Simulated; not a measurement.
The system is BaTiO3.

```
CELL_PARAMETERS angstrom
2.82737 1.63238 2.31839
-2.82737 1.63238 2.31839
0.00000 -3.26476 2.31839
ATOMIC_POSITIONS crystal
Ba 0.00000 0.00000 0.00000
Ti 0.48450 0.48450 0.48450
O 0.50860 0.01750 0.50860
O 0.01750 0.50860 0.50860
O 0.50860 0.50860 0.01750
```

Program: an electronic-structure code. Alike in all runs: potentials or basis built-in PAW; no spin polarisation; cell as given.

Question: Order these runs on this cell by their pressure, lowest first.
A. level LDA+U; U Ti d U = 5 eV; k mesh 7 × 7 × 7; cutoff (eV) 420; smearing fermi-dirac 0.05 eV; points for each segment of the path 14; hubbard projectors ortho-atomic (the default); double counting fll (the default)
B. level r2SCAN; k mesh 6 × 6 × 6; cutoff (eV) 500; smearing fixed; level r2scan; run kind scf
C. level BLYP; k mesh 7 × 7 × 7; cutoff (eV) 420; smearing fermi-dirac 0.05 eV
D. level PBEsol; k mesh 6 × 6 × 6; cutoff (eV) 420; smearing fixed; level pbesol; run kind scf
E. level LDA; k mesh 7 × 7 × 7; cutoff (eV) 420; smearing fermi-dirac 0.05 eV

Answer: E (-6.1 GPa), A (-4.2 GPa), D (-1.2 GPa), B (1.9 GPa), C (10.6 GPa).

Caveats: the PAW data sets come from PBE, with cores solved anew for the run's functional, which leaves a small shift of forces and pressure; the potentials were made for another functional, which shifts forces and pressure (some runs).

Not every run made on this cell is shown here.

Run times: 5 timed runs behind this (inputs of 5 atoms) took 2.6 to 16 s of wall time each (median 15 s), on 2 threads of various AMD EPYC and Arm Neoverse processors. Of these: PBEsol band structure, 2.6 s; r2SCAN band structure, 5.1 s; LDA+U band structure, 15 s. The times give a sense of scale, and aren't a controlled comparison. The hosts were shared, and the program was a development build.
